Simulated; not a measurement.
# C₂H₅FSi: Born-Oppenheimer dynamics

Aim: follow C₂H₅FSi for 50 steps with a Nosé-Hoover thermostat (500 K) and see how far bonds stretch and how energy moves between motion and potential.

Method: revPBE/def2-SVP with D3(BJ) with three-body dispersion; program: unnamed code, Gaussian basis.

**1. The geometry**

The structure was relaxed beforehand with PBE0-D4 in a triple-zeta def2 set.

SMILES `C=C(F)[SiH3]`, 9 atoms, charge 0, spin multiplicity 1.

Atoms are counted from 1 here; the program's logs count them from 0.

Bond lengths: C1–C2 1.323 Å, C1–H5 1.084 Å, C1–H6 1.082 Å, C2–F3 1.354 Å, C2–Si4 1.877 Å, Si4–H7 1.484 Å, Si4–H8 1.485 Å, Si4–H9 1.485 Å. Angles: C2–C1–H5 121.6°, C2–C1–H6 119.7°, H5–C1–H6 118.7°, C1–C2–F3 119.1°, C1–C2–Si4 126.7°, F3–C2–Si4 114.2°, C2–Si4–H7 107.6°, C2–Si4–H8 109.8°, C2–Si4–H9 109.8°, H7–Si4–H8 110.4°, H7–Si4–H9 110.4°, H8–Si4–H9 109.0°.

Geometry (Å):

```mol
C2H5FSi
  3D, bonds by distance, orders not assigned

  9  8  0  0  0  0  0  0  0  0999 V2000
    0.4236    1.2163   -0.9078 C   0  0
    0.6402    0.2379   -0.0434 C   0  0
    1.8933    0.0464    0.4325 F   0  0
   -0.6318   -0.9663    0.6309 Si  0  0
    1.2245    1.8662   -1.2426 H   0  0
   -0.5734    1.3785   -1.2945 H   0  0
   -1.9392   -0.6267    0.0176 H   0  0
   -0.2423   -2.3557    0.2817 H   0  0
   -0.7062   -0.8430    2.1084 H   0  0
  1  2  8  0
  2  3  8  0
  2  4  8  0
  1  5  8  0
  1  6  8  0
  4  7  8  0
  4  8  8  0
  4  9  8  0
M  END
```

**2. Dynamics**

in.yaml

```yaml
crystal:
  periodic: [false, false, false]
  atoms:
    - {symbol: C, position_ang: [0.423608, 1.216293, -0.907767]}
    - {symbol: C, position_ang: [0.640166, 0.237916, -0.043384]}
    - {symbol: F, position_ang: [1.893250, 0.046401, 0.432522]}
    - {symbol: Si, position_ang: [-0.631763, -0.966295, 0.630853]}
    - {symbol: H, position_ang: [1.224525, 1.866221, -1.242617]}
    - {symbol: H, position_ang: [-0.573414, 1.378467, -1.294519]}
    - {symbol: H, position_ang: [-1.939235, -0.626678, 0.017594]}
    - {symbol: H, position_ang: [-0.242310, -2.355664, 0.281707]}
    - {symbol: H, position_ang: [-0.706227, -0.842960, 2.108410]}
basis:
  gaussian: {orbitals: def2-SVP}
hamiltonian: {xc: {name: revPBE}, dispersion: d3bjatm}
md: {timestep: 1 fs, n_steps: 50, ensemble: nvt_nose_hoover, temperature: 500, initial_velocities: maxwell_boltzmann, seed: 238}
```

The run is started by

```console
> dft run in.yaml --threads 2 --pin off --events-out ev --progress --plain --max-ram 4352MiB
```

The program printed, shortened:

```text
Functional definition: revPBE
  name "revPBE"
  cite "Zhang & Yang, Phys. Rev. Lett. 80, 890 (1998) doi:10.1103/PhysRevLett.80.890"
  cite "Perdew, Burke & Ernzerhof, Phys. Rev. Lett. 77, 3865 (1996) doi:10.1103/PhysRevLett.77.3865"
[...]
950 factors; their error is unknown
[...]
mean field -12739.53920898 eV, -468.1694307602 hartree, gradient 1.2e-5 eV, S^2 0.000000; 0 other end points of the search recorded, 0 dependent functions left out
[...]
reference -12739.53924799 eV, -468.1694321937 hartree; 20, 20 occupied and 65, 65 virtual orbitals, 950 factors
md step     0: t =     0.00 fs  T =   500.0 K  F+E_penalty+E_count = -12739.95068687 eV  E_kin = 0.452410 eV  conserved = -12739.49827688 eV  (27 SCF iters)
[...]
md step    12: t =    12.00 fs  T =   146.5 K  F+E_penalty+E_count = -12739.62517177 eV  E_kin = 0.132513 eV  conserved = -12739.49335327 eV  (30 SCF iters, 3 dispersion substeps)
[...]
md step    24: t =    24.00 fs  T =   338.2 K  F+E_penalty+E_count = -12739.79665154 eV  E_kin = 0.306009 eV  conserved = -12739.49703086 eV  (31 SCF iters, 3 dispersion substeps)
[...]
md step    36: t =    36.00 fs  T =   289.9 K  F+E_penalty+E_count = -12739.74641184 eV  E_kin = 0.262311 eV  conserved = -12739.49665754 eV  (29 SCF iters, 3 dispersion substeps)
[...]
md step    48: t =    48.00 fs  T =   243.2 K  F+E_penalty+E_count = -12739.68839383 eV  E_kin = 0.220062 eV  conserved = -12739.49443142 eV  (29 SCF iters, 3 dispersion substeps)
[...]
md step    49: t =    49.00 fs  T =   228.1 K  F+E_penalty+E_count = -12739.67289138 eV  E_kin = 0.206429 eV  conserved = -12739.49353041 eV  (31 SCF iters, 3 dispersion substeps)
[...]
md step    50: t =    50.00 fs  T =   244.8 K  F+E_penalty+E_count = -12739.68750516 eV  E_kin = 0.221525 eV  conserved = -12739.49404543 eV  (28 SCF iters, 3 dispersion substeps)
Total energy: -12739.68754481 eV, -468.1748820014 hartree
Atom 0 at     0.407379     1.279610    -0.944526 Å, force     1.708259    -0.191874     0.683115 eV/Å
Atom 1 at     0.606659     0.243936    -0.073813 Å, force    -0.367309     0.492359    -0.369553 eV/Å
Atom 2 at     1.886320     0.014970     0.442015 Å, force    -0.728101     0.367788    -0.549845 eV/Å
Atom 3 at    -0.619773    -0.980587     0.650502 Å, force    -0.657862    -0.417501    -1.110751 eV/Å
Atom 4 at     1.418473     1.763361    -1.075996 Å, force    -0.856897     0.287861    -0.438314 eV/Å
Atom 5 at    -0.505321     1.697204    -1.448320 Å, force     0.551336    -0.707469     0.554119 eV/Å
Atom 6 at    -1.989060    -0.728321    -0.077805 Å, force     0.835184    -0.297737     0.531452 eV/Å
Atom 7 at    -0.059951    -2.388614     0.454973 Å, force    -0.302931     0.321471    -0.067569 eV/Å
Atom 8 at    -0.711624    -0.759838     2.091942 Å, force    -0.181679     0.145102     0.767347 eV/Å
Dipole moment:    -0.224094     0.084872    -0.097076 e Å
```

Run time: 50 s. Hardware: 2 threads of Arm Neoverse V2, shared host.

**3. Frames and traces**

Every 4 steps, with energies from the start:

```csv
time (fs),T (K),potential (meV),conserved (meV),C2–Si4 (Å)
0.0,500,0.0,0.00,1.877
4.0,339,147.8,2.22,1.828
8.0,177,295.6,2.76,1.809
12.0,146,325.5,4.92,1.837
16.0,328,159.3,1.53,1.892
20.0,373,121.0,1.74,1.940
24.0,338,154.0,1.25,1.963
28.0,149,330.2,4.83,1.964
32.0,190,292.8,2.74,1.952
36.0,290,204.3,1.62,1.941
40.0,358,147.6,1.80,1.929
44.0,306,200.6,3.53,1.913
48.0,243,262.3,3.85,1.890
```

Positions (Å) and forces (eV/Å) at 50.0 fs:

```xyz
9

C     0.407    1.280   -0.945    1.708   -0.192    0.683
C     0.607    0.244   -0.074   -0.367    0.492   -0.370
F     1.886    0.015    0.442   -0.728    0.368   -0.550
Si   -0.620   -0.981    0.651   -0.658   -0.418   -1.111
H     1.418    1.763   -1.076   -0.857    0.288   -0.438
H    -0.505    1.697   -1.448    0.551   -0.707    0.554
H    -1.989   -0.728   -0.078    0.835   -0.298    0.531
H    -0.060   -2.389    0.455   -0.303    0.321   -0.068
H    -0.712   -0.760    2.092   -0.182    0.145    0.767
```

**4. Results**

| quantity | value |
| --- | --- |
| length | 50 steps of 1.0 fs |
| temperature, first and last frame | 500, 245 K |
| temperature, second half | mean 261 K, from 149 to 358 K |
| swing of the potential | 335 meV |
| largest change of the conserved energy | 4.92 meV |
| range of C2–Si4 | 1.809 to 1.966 Å |

**Reading.** From 500 K at the start the temperature swings between 135 and 500 K: with 9 atoms it has no steady value yet; starting near a minimum, about half of the kinetic energy flows into the potential. The conserved energy moves by 4.92 meV, 1.5 % of the potential's swing, so the step is short enough for this stretch. C2–Si4 swings most, by 0.16 Å; no bond breaks. A run of 50 fs gives no averages.
